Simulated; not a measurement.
**Molecular dynamics of Sr₂MgReO₆**

Input:

```yaml
accuracy: low
crystal:
  lattice:
    - [5.733055, 0.0, 0.0]
    - [0.0, 5.733055, 0.0]
    - [0.0, 0.0, 8.196916]
  atoms:
    - { symbol: Sr, position: [0.5037277, -0.02844606, 0.2798479] }
    - { symbol: Sr, position: [-0.01684132, 0.47249451, 0.28854857] }
    - { symbol: Mg, position: [0.00856687, -0.02622057, 0.54886068] }
    - { symbol: Re, position: [-0.00677179, -0.00676792, 0.03855447] }
    - { symbol: O, position: [0.03183831, -0.04171345, 0.26436682] }
    - { symbol: O, position: [-0.02027117, -0.0059628, 0.80149872] }
    - { symbol: O, position: [0.24404158, 0.27550215, 0.54179192] }
    - { symbol: O, position: [0.27719698, 0.18267002, 0.04585078] }
    - { symbol: O, position: [0.68228322, 0.18920669, 0.51644027] }
    - { symbol: O, position: [0.80197471, 0.2450688, 0.0772043] }
    - { symbol: Sr, position: [-0.0144409, 0.51497449, 0.79663557] }
    - { symbol: Sr, position: [0.44534375, -0.01982054, 0.79715539] }
    - { symbol: Mg, position: [0.47319517, 0.47284377, 0.01431822] }
    - { symbol: Re, position: [0.50010552, 0.47581477, 0.51897241] }
    - { symbol: O, position: [0.50837296, 0.45783951, 0.77144652] }
    - { symbol: O, position: [0.4598969, 0.50415266, 0.28962801] }
    - { symbol: O, position: [0.76737928, 0.76036468, 0.02763909] }
    - { symbol: O, position: [0.75673993, 0.69496901, 0.52946516] }
    - { symbol: O, position: [0.21884716, 0.71349476, 0.04544402] }
    - { symbol: O, position: [0.28658416, 0.73468302, 0.5703047] }
basis:
  ecutwfc: 420.0
kpoints:
  mp_grid: { grid: [2, 2, 1] }
hamiltonian:
  xc: pbe
scf:
  occupations: { method: fermi_dirac, width: 0.05 }
  lower_state_search: "off"
md:
  timestep: 1
  n_steps: 400
  ensemble: nvt_langevin
  temperature: 2400.0
  initial_velocities: maxwell_boltzmann
  seed: 745711
  friction: 0.005
```

Launched with:

```bash
$ dft run input.yaml --threads 1 --pin off --max-ram 3072MiB --backend cpu --events-out ev --progress --plain --runs-dir out
```

It goes on from the last frame of an earlier run, with new velocities.

Output, in part (step lines):

```
md step     0: t =     0.00 fs  T =  2280.0 K  F+E_penalty+E_count = -46587.46938566 eV  E_kin = 5.894256 eV  (10 SCF iters)
md step     1: t =     1.00 fs  T =  2315.6 K  F+E_penalty+E_count = -46587.48198309 eV  E_kin = 5.986260 eV  (10 SCF iters)
md step     2: t =     2.00 fs  T =  2354.9 K  F+E_penalty+E_count = -46587.45843315 eV  E_kin = 6.087831 eV  (10 SCF iters)
md step     3: t =     3.00 fs  T =  2329.3 K  F+E_penalty+E_count = -46587.39253723 eV  E_kin = 6.021797 eV  (10 SCF iters)
md step     4: t =     4.00 fs  T =  2187.6 K  F+E_penalty+E_count = -46587.28939964 eV  E_kin = 5.655396 eV  (10 SCF iters)
md step     5: t =     5.00 fs  T =  2071.6 K  F+E_penalty+E_count = -46587.16304027 eV  E_kin = 5.355604 eV  (7 SCF iters)
md step     6: t =     6.00 fs  T =  1967.5 K  F+E_penalty+E_count = -46587.02851234 eV  E_kin = 5.086437 eV  (7 SCF iters)
md step     7: t =     7.00 fs  T =  1935.6 K  F+E_penalty+E_count = -46586.89679752 eV  E_kin = 5.003954 eV  (7 SCF iters)
[... lines left out ...]
md step   400: t =   400.00 fs  T =  2595.4 K  F+E_penalty+E_count = -46584.22943406 eV  E_kin = 6.709527 eV  (10 SCF iters)
```

The steps, from the saved trajectory:

| time (fs) | T (K) | potential energy less start (eV) |
| --- | --- | --- |
| 0.0 | 2280 | 0.000 |
| 13.0 | 1693 | 1.162 |
| 26.0 | 1674 | 1.241 |
| 39.0 | 1660 | 2.008 |
| 52.0 | 1720 | 2.085 |
| 65.0 | 1812 | 2.195 |
| 78.0 | 2302 | 1.606 |
| 91.0 | 1674 | 3.531 |
| 104.0 | 1335 | 4.357 |
| 117.0 | 1720 | 3.027 |
| 130.0 | 2207 | 2.340 |
| 143.0 | 2404 | 2.536 |
| 156.0 | 1821 | 3.408 |
| 169.0 | 2250 | 2.206 |
| 182.0 | 2206 | 2.465 |
| 195.0 | 2129 | 2.855 |
| 208.0 | 1908 | 3.306 |
| 221.0 | 2239 | 3.076 |
| 234.0 | 2117 | 3.996 |
| 247.0 | 2362 | 3.341 |
| 260.0 | 2085 | 4.294 |
| 273.0 | 1806 | 4.635 |
| 286.0 | 1756 | 3.729 |
| 299.0 | 1892 | 3.260 |
| 312.0 | 2085 | 2.802 |
| 325.0 | 2624 | 2.646 |
| 338.0 | 2568 | 3.674 |
| 351.0 | 3137 | 2.319 |
| 364.0 | 2339 | 3.716 |
| 377.0 | 2265 | 3.994 |
| 390.0 | 2639 | 3.505 |

All steps were run. A run of 0.4 ps of so small a system gives no equilibrium averages. Limits of this set-up: coarse k mesh, low accuracy level.

Mean squared displacements from the first frame to the last, about the centre of mass: Sr 0.15 Å², Mg 0.25 Å², Re 0.04 Å², O 0.16 Å².

Last frame:

```xyz
20
Lattice="5.7331 0.0000 0.0000 0.0000 5.7331 0.0000 0.0000 0.0000 8.1969" Properties=species:S:1:pos:R:3
Sr 2.970 -0.397 2.143
Sr -0.072 2.119 2.780
Mg -0.052 -0.406 4.635
Re -0.294 -0.484 0.492
O -0.170 -0.504 2.276
O -0.005 -0.193 6.779
O 1.441 1.094 4.351
O 1.399 0.725 0.472
O 4.407 0.862 4.469
O 4.284 1.132 0.674
Sr -0.359 2.098 6.691
Sr 2.570 -0.904 6.614
Mg 2.328 2.292 0.913
Re 2.975 2.287 4.574
O 2.987 2.221 6.462
O 2.850 2.972 2.649
O 3.900 4.206 0.583
O 4.390 3.578 4.850
O 0.917 3.653 0.762
O 1.488 3.495 4.980
```

Time of the run: 17 min on 1 thread of Intel(R) Xeon(R) 6975P-C (Granite Rapids) (shared host), peak memory 0.71 GiB.
